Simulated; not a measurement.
**C3H11NSi: a spread of methods and bases**

How do the results and run time of C3H11NSi respond when the settings are drawn wide?

Computed with an electronic-structure code, Gaussian basis. Level: the settings change from run to run.

## (1) The molecule

The structure was relaxed beforehand with PBE0-D4 in a triple-zeta def2 set.

SMILES `C[SiH2]N(C)C`, 16 atoms, charge 0, spin multiplicity 1.

Atoms are counted from 1 here; the program's logs count them from 0.

Bond lengths: C1–Si2 1.866 Å, C1–H6 1.092 Å, C1–H7 1.094 Å, C1–H8 1.092 Å, Si2–N3 1.723 Å, Si2–H9 1.500 Å, Si2–H10 1.489 Å, N3–C4 1.442 Å, N3–C5 1.442 Å, C4–H11 1.098 Å, C4–H12 1.092 Å, C4–H13 1.101 Å, C5–H14 1.092 Å, C5–H15 1.097 Å, C5–H16 1.101 Å. Angles: Si2–C1–H6 112.0°, Si2–C1–H7 109.4°, Si2–C1–H8 111.2°, H6–C1–H7 107.3°, H6–C1–H8 108.5°, H7–C1–H8 108.3°, C1–Si2–N3 110.9°, C1–Si2–H9 107.7°, C1–Si2–H10 111.3°, N3–Si2–H9 113.9°, N3–Si2–H10 106.0°, H9–Si2–H10 107.0°, Si2–N3–C4 120.5°, Si2–N3–C5 121.4°, C4–N3–C5 113.1°, N3–C4–H11 110.5°, N3–C4–H12 110.4°, N3–C4–H13 112.8° and more.

Geometry (Å):

```
C     0.7677    1.6697   -1.4157
Si    0.7456   -0.1339   -0.9375
N    -0.3958   -0.4230    0.3207
C    -0.9143   -1.7495    0.5469
C    -0.4456    0.4106    1.4960
H     1.1574    2.3003   -0.6132
H     1.4190    1.8076   -2.2831
H    -0.2325    2.0212   -1.6782
H     2.1498   -0.5287   -0.5872
H     0.3253   -0.9921   -2.0794
H    -1.9559   -1.7014    0.8894
H    -0.8947   -2.3293   -0.3784
H    -0.3438   -2.3059    1.3069
H    -0.0945    1.4198    1.2716
H    -1.4764    0.4955    1.8628
H     0.1659    0.0167    2.3229
```

## (2) r2SCAN0/aug-cc-pVTZ

This run has D3(BJ) with three-body dispersion, high accuracy.

File in.yaml:

```yaml
crystal:
  periodic: [false, false, false]
  atoms:
    - {symbol: C, position_ang: [0.767651, 1.669657, -1.415663]}
    - {symbol: Si, position_ang: [0.745648, -0.133870, -0.937481]}
    - {symbol: N, position_ang: [-0.395838, -0.423013, 0.320709]}
    - {symbol: C, position_ang: [-0.914298, -1.749523, 0.546929]}
    - {symbol: C, position_ang: [-0.445636, 0.410573, 1.495960]}
    - {symbol: H, position_ang: [1.157404, 2.300284, -0.613236]}
    - {symbol: H, position_ang: [1.418983, 1.807614, -2.283144]}
    - {symbol: H, position_ang: [-0.232479, 2.021242, -1.678201]}
    - {symbol: H, position_ang: [2.149771, -0.528743, -0.587185]}
    - {symbol: H, position_ang: [0.325304, -0.992136, -2.079417]}
    - {symbol: H, position_ang: [-1.955920, -1.701394, 0.889404]}
    - {symbol: H, position_ang: [-0.894665, -2.329346, -0.378392]}
    - {symbol: H, position_ang: [-0.343755, -2.305903, 1.306897]}
    - {symbol: H, position_ang: [-0.094509, 1.419758, 1.271590]}
    - {symbol: H, position_ang: [-1.476390, 0.495510, 1.862753]}
    - {symbol: H, position_ang: [0.165931, 0.016691, 2.322878]}
basis:
  gaussian: {orbitals: aug-cc-pVTZ}
hamiltonian: {xc: {name: r2SCAN0}, dispersion: d3bjatm}
accuracy: high
```

On the command line:

```sh
dft run in.yaml --threads 2 --pin off --events-out ev --progress --plain --max-ram 20480MiB --backend cuda --devices 0, --max-vram 18GiB
```

What it wrote:

```text
Functional definition: r2SCAN0
  name "r2SCAN0"
  cite "Bursch, Neugebauer, Ehlert & Grimme, J. Chem. Phys. 156, 134105 (2022) doi:10.1063/5.0086040"
  cite "Furness, Kaplan, Ning, Perdew & Sun, J. Phys. Chem. Lett. 11, 8208 (2020) doi:10.1021/acs.jpclett.0c02405"
  cite "Furness, Kaplan, Ning, Perdew & Sun, J. Phys. Chem. Lett. 11, 9248 (2020) doi:10.1021/acs.jpclett.0c03077"
  parent r2scan
  parameter a = 0.25
  parameter k0 = 0.174
  parameter k1 = 0.065
  parameter a1 = 4.9479
  exchange = (1 - a)*r2scan_x(k0 = k0, k1 = k1, a1 = a1) + a*exact_x
  correlation = r2scan_c
7352 factors; integrals over basis functions are off by at most 3.7e-9 eV
mean field evaluation 1: about -12643.2967 eV, gradient 7.7e1 eV
mean field evaluation 2: about -12634.6354 eV, gradient 9.5e1 eV
mean field evaluation 4: about -12656.3142 eV, gradient 4.7e0 eV
mean field evaluation 8: about -12656.5976 eV, gradient 2.1e-1 eV
mean field evaluation 16: about -12656.5977 eV, gradient 8.5e-5 eV
mean field -12656.59768053 eV, -465.1213858095 hartree, gradient 3.3e-8 eV, S^2 0.000000; 0 other end points of the search recorded, 0 dependent functions left out
reference -12656.59768265 eV, -465.1213858875 hartree; 25, 25 occupied and 462, 462 virtual orbitals, 7352 factors
Total energy: -12656.71286217 eV, -465.1256186566 hartree
```

Wall time 17 s (1 × H100 (card shared with other runs) with 2 threads of AMD EPYC 7R13, shared host); peak host memory 1.9 GiB.

## (3) LC-wPBE/cc-pVDZ

in.yaml, as its differences from that of step 2:

```diff
@@ -20,4 +20,4 @@
 basis:
-  gaussian: {orbitals: aug-cc-pVTZ}
-hamiltonian: {xc: {name: r2SCAN0}, dispersion: d3bjatm}
-accuracy: high
+  gaussian: {orbitals: cc-pVDZ}
+hamiltonian: {xc: {name: LC-wPBE}}
+output: {forces: true}
```

On the command line:

```sh
dft run in.yaml --threads 2 --pin off --events-out ev --progress --plain --max-ram 20480MiB --backend cpu
```

What it wrote, shortened:

```text
Functional definition: LC-wPBE
  name "LC-wPBE"
  cite "Vydrov & Scuseria, J. Chem. Phys. 125, 234109 (2006) doi:10.1063/1.2409292"
  cite "Heyd & Scuseria, J. Chem. Phys. 120, 7274 (2004) doi:10.1063/1.1668634"
  cite "Ernzerhof & Perdew, J. Chem. Phys. 109, 3313 (1998) doi:10.1063/1.476928"
  cite "Perdew, Burke & Ernzerhof, Phys. Rev. Lett. 77, 3865 (1996) doi:10.1103/PhysRevLett.77.3865"
  parent pbe
[...]
1614 factors; their error is unknown
545 factors; integrals over basis functions are off by at most 2.0e-5 eV
[...]
mean field -12653.25694838 eV, -464.9986161673 hartree, gradient 2.3e-5 eV, S^2 0.000000; 0 other end points of the search recorded, 0 dependent functions left out
[...]
reference -12653.25694839 eV, -464.9986161676 hartree; 25, 25 occupied and 104, 104 virtual orbitals, 1614 factors
Total energy: -12653.25694839 eV, -464.9986161676 hartree
[...]
Atom 6 at     1.418983     1.807614    -2.283144 Å, force     0.132708     0.026622    -0.178706 eV/Å
Atom 7 at    -0.232479     2.021242    -1.678201 Å, force    -0.222123     0.066757    -0.054544 eV/Å
Atom 8 at     2.149771    -0.528743    -0.587185 Å, force     0.151209    -0.041982     0.030665 eV/Å
Atom 9 at     0.325304    -0.992136    -2.079417 Å, force    -0.042866    -0.080524    -0.138527 eV/Å
Atom 10 at    -1.955920    -1.701394     0.889404 Å, force    -0.203953    -0.007320     0.058244 eV/Å
Atom 11 at    -0.894665    -2.329346    -0.378392 Å, force    -0.008837    -0.133454    -0.192426 eV/Å
Atom 12 at    -0.343755    -2.305903     1.306897 Å, force     0.101533    -0.112416     0.136676 eV/Å
Atom 13 at    -0.094509     1.419758     1.271590 Å, force     0.069023     0.221569    -0.037736 eV/Å
Atom 14 at    -1.476390     0.495510     1.862753 Å, force    -0.197638     0.032416     0.078102 eV/Å
Atom 15 at     0.165931     0.016691     2.322878 Å, force     0.111521    -0.062037     0.156906 eV/Å
Dipole moment:    -0.080084     0.094012     0.122499 e Å
```

Run time: 4 s. Hardware: 2 threads of AMD EPYC 7R13, shared host.

Largest force 0.554 eV/Å, dipole 0.84 D.

## (4) wB97M-V/def2-mTZVP

Set apart from the defaults: density fitting with def2-universal-jkfit.

in.yaml, as its differences from that of step 3:

```diff
@@ -20,4 +20,4 @@
 basis:
-  gaussian: {orbitals: cc-pVDZ}
-hamiltonian: {xc: {name: LC-wPBE}}
+  gaussian: {orbitals: def2-mTZVP, fitting: {mean_field: def2-universal-jkfit}}
+hamiltonian: {xc: {name: wB97M-V}}
 output: {forces: true}
```

Launched as before.

What it wrote, shortened:

```text
Functional definition: wB97M-V
  name "wB97M-V"
  cite "Mardirossian & Head-Gordon, J. Chem. Phys. 144, 214110 (2016) doi:10.1063/1.4952647"
  cite "Becke, J. Chem. Phys. 107, 8554 (1997) doi:10.1063/1.475007"
  cite "Vydrov & Van Voorhis, J. Chem. Phys. 133, 244103 (2010) doi:10.1063/1.3521275"
  # Of w^i u^j: cxij and so on, Table III.
[...]
  gx(w, u) = 1 - cx + cx01*u + cx10*w
  gss(w, u) = css00 + css04*u^4 + css10*w + css20*w^2 + css43*w^4*u^3
  gos(w, u) = cos00 + cos10*w + (cos20 + cos21*u)*w^2 + (cos60 + cos61*u)*w^6
[...]
      + integral(e_c_pw_mod_opposite_spin*gos(b97_w_opposite, b97_u_opposite)) + vv10(b, c)
628 factors; integrals over basis functions are off by at most 5.9e-1 eV
628 factors; integrals over basis functions are off by at most 3.3e-7 eV
[...]
Atom 6 at     1.418983     1.807614    -2.283144 Å, force    -0.042795     0.046757     0.034695 eV/Å
Atom 7 at    -0.232479     2.021242    -1.678201 Å, force     0.055922     0.013367     0.009517 eV/Å
Atom 8 at     2.149771    -0.528743    -0.587185 Å, force    -0.125657     0.031972    -0.032129 eV/Å
Atom 9 at     0.325304    -0.992136    -2.079417 Å, force     0.052691     0.078469     0.103611 eV/Å
Atom 10 at    -1.955920    -1.701394     0.889404 Å, force     0.060914    -0.017476    -0.027714 eV/Å
Atom 11 at    -0.894665    -2.329346    -0.378392 Å, force    -0.028811     0.006588     0.063465 eV/Å
Atom 12 at    -0.343755    -2.305903     1.306897 Å, force    -0.024831     0.027276    -0.040234 eV/Å
Atom 13 at    -0.094509     1.419758     1.271590 Å, force    -0.035029    -0.031694     0.036158 eV/Å
Atom 14 at    -1.476390     0.495510     1.862753 Å, force     0.066345     0.008996    -0.015751 eV/Å
Atom 15 at     0.165931     0.016691     2.322878 Å, force    -0.025690     0.019779    -0.042923 eV/Å
Dipole moment:    -0.070976     0.079697     0.123643 e Å
```

It took 8 s on 2 threads of AMD EPYC 7R13, shared host.

Largest force 0.354 eV/Å, dipole 0.78 D.

## (5) RPA/x2c-TZVPPall

Set apart from the defaults: unrestricted orbitals, relativity set to none.

in.yaml, as its differences from that of step 4:

```diff
@@ -20,4 +20,5 @@
 basis:
-  gaussian: {orbitals: def2-mTZVP, fitting: {mean_field: def2-universal-jkfit}}
-hamiltonian: {xc: {name: wB97M-V}}
-output: {forces: true}
+  gaussian: {orbitals: x2c-TZVPPall}
+magnetization: {spin_polarized: true, initial_magnetization: 0}
+hamiltonian: {xc: {name: HF}, pseudopotentials: {relativity: none}}
+correlation: {method: rpa}
```

On the command line:

```sh
dft run in.yaml --threads 2 --pin off --events-out ev --progress --plain --max-ram 20480MiB --backend cuda --devices 0, --max-vram 18GiB
```

What it wrote:

```text
Functional definition: HF
  name "HF"
  cite "Fock, Z. Phys. 61, 126 (1930) doi:10.1007/BF01340294"
  parent pbe
  exchange = exact_x
  correlation = 0
1831 factors; integrals over basis functions are off by at most 1.1e-3 eV
mean field evaluation 1: about -12605.2987 eV, gradient 2.8e1 eV
mean field evaluation 2: about -12605.3034 eV, gradient 2.8e1 eV
mean field evaluation 4: about -12609.5714 eV, gradient 3.7e0 eV
mean field evaluation 8: about -12609.6492 eV, gradient 2.1e-4 eV
mean field -12609.64915723 eV, -463.3960594011 hartree, gradient 2.6e-6 eV, S^2 0.000000; 0 other end points of the search recorded, 0 dependent functions left out
9 core orbitals not correlated: weight in the atoms' cores, before any rotation towards them, 1.000 or more for the frozen orbitals, at most 0.000 for the correlated occupied ones
reference -12609.64915723 eV, -463.3960594011 hartree; 16, 16 occupied and 295, 295 virtual orbitals, 1831 factors
WARN: the results are in doubt because the basis set is contracted for relativity, which is off
Total energy: -12639.44992869 eV, -464.4912175525 hartree
In doubt: the basis set is contracted for relativity, which is off
```

Run time: 2.6 s. Hardware: 1 × H100 (card shared with other runs) with 2 threads of AMD EPYC 7R13, shared host; peak host memory 1.5 GiB.

⟨S²⟩ 0.000. The log holds a warning on this run.

## (6) revPBE0/cc-pVTZ-DK

Options: D3(BJ) dispersion.

in.yaml, as its differences from that of step 5:

```diff
@@ -20,5 +20,4 @@
 basis:
-  gaussian: {orbitals: x2c-TZVPPall}
-magnetization: {spin_polarized: true, initial_magnetization: 0}
-hamiltonian: {xc: {name: HF}, pseudopotentials: {relativity: none}}
-correlation: {method: rpa}
+  gaussian: {orbitals: cc-pVTZ-DK}
+hamiltonian: {xc: {name: revPBE0}, dispersion: d3bj}
+output: {forces: true}
```

Launched as before.

What it wrote, shortened:

```text
Functional definition: revPBE0
  name "revPBE0"
  cite "Zhang & Yang, Phys. Rev. Lett. 80, 890 (1998) doi:10.1103/PhysRevLett.80.890"
  cite "Adamo & Barone, J. Chem. Phys. 110, 6158 (1999) doi:10.1063/1.478522"
  cite "Perdew, Burke & Ernzerhof, Phys. Rev. Lett. 77, 3865 (1996) doi:10.1103/PhysRevLett.77.3865"
[...]
1645 factors; their error is unknown
[...]
mean field -12675.70917146 eV, -465.8237201469 hartree, gradient 4.7e-5 eV, S^2 0.000000; 0 other end points of the search recorded, 0 dependent functions left out
[...]
reference -12675.70921603 eV, -465.8237217846 hartree; 25, 25 occupied and 283, 283 virtual orbitals, 1645 factors
Total energy: -12676.45890765 eV, -465.8512724437 hartree
Relativity: scalar
Atom 0 at     0.767651     1.669657    -1.415663 Å, force     0.009362     0.183228    -0.056259 eV/Å
[...]
Atom 6 at     1.418983     1.807614    -2.283144 Å, force    -0.011544     0.001182     0.011003 eV/Å
Atom 7 at    -0.232479     2.021242    -1.678201 Å, force     0.015636    -0.006948     0.010415 eV/Å
Atom 8 at     2.149771    -0.528743    -0.587185 Å, force     0.050587    -0.018734     0.013875 eV/Å
Atom 9 at     0.325304    -0.992136    -2.079417 Å, force    -0.010734    -0.027343    -0.037100 eV/Å
Atom 10 at    -1.955920    -1.701394     0.889404 Å, force     0.018002     0.000086    -0.003310 eV/Å
Atom 11 at    -0.894665    -2.329346    -0.378392 Å, force     0.001794     0.012723     0.017319 eV/Å
Atom 12 at    -0.343755    -2.305903     1.306897 Å, force    -0.006292     0.006053    -0.011689 eV/Å
Atom 13 at    -0.094509     1.419758     1.271590 Å, force    -0.005233    -0.026891     0.001115 eV/Å
Atom 14 at    -1.476390     0.495510     1.862753 Å, force     0.016815    -0.004031    -0.006053 eV/Å
Atom 15 at     0.165931     0.016691     2.322878 Å, force    -0.006572     0.006429    -0.011480 eV/Å
Dipole moment:    -0.085993     0.095875     0.116505 e Å
```

It took 2.3 s on 1 × H100 (card shared with other runs) with 2 threads of AMD EPYC 7R13, shared host; peak host memory 0.89 GiB.

Largest force 0.192 eV/Å, dipole 0.83 D.

[end of part 1 of 2]
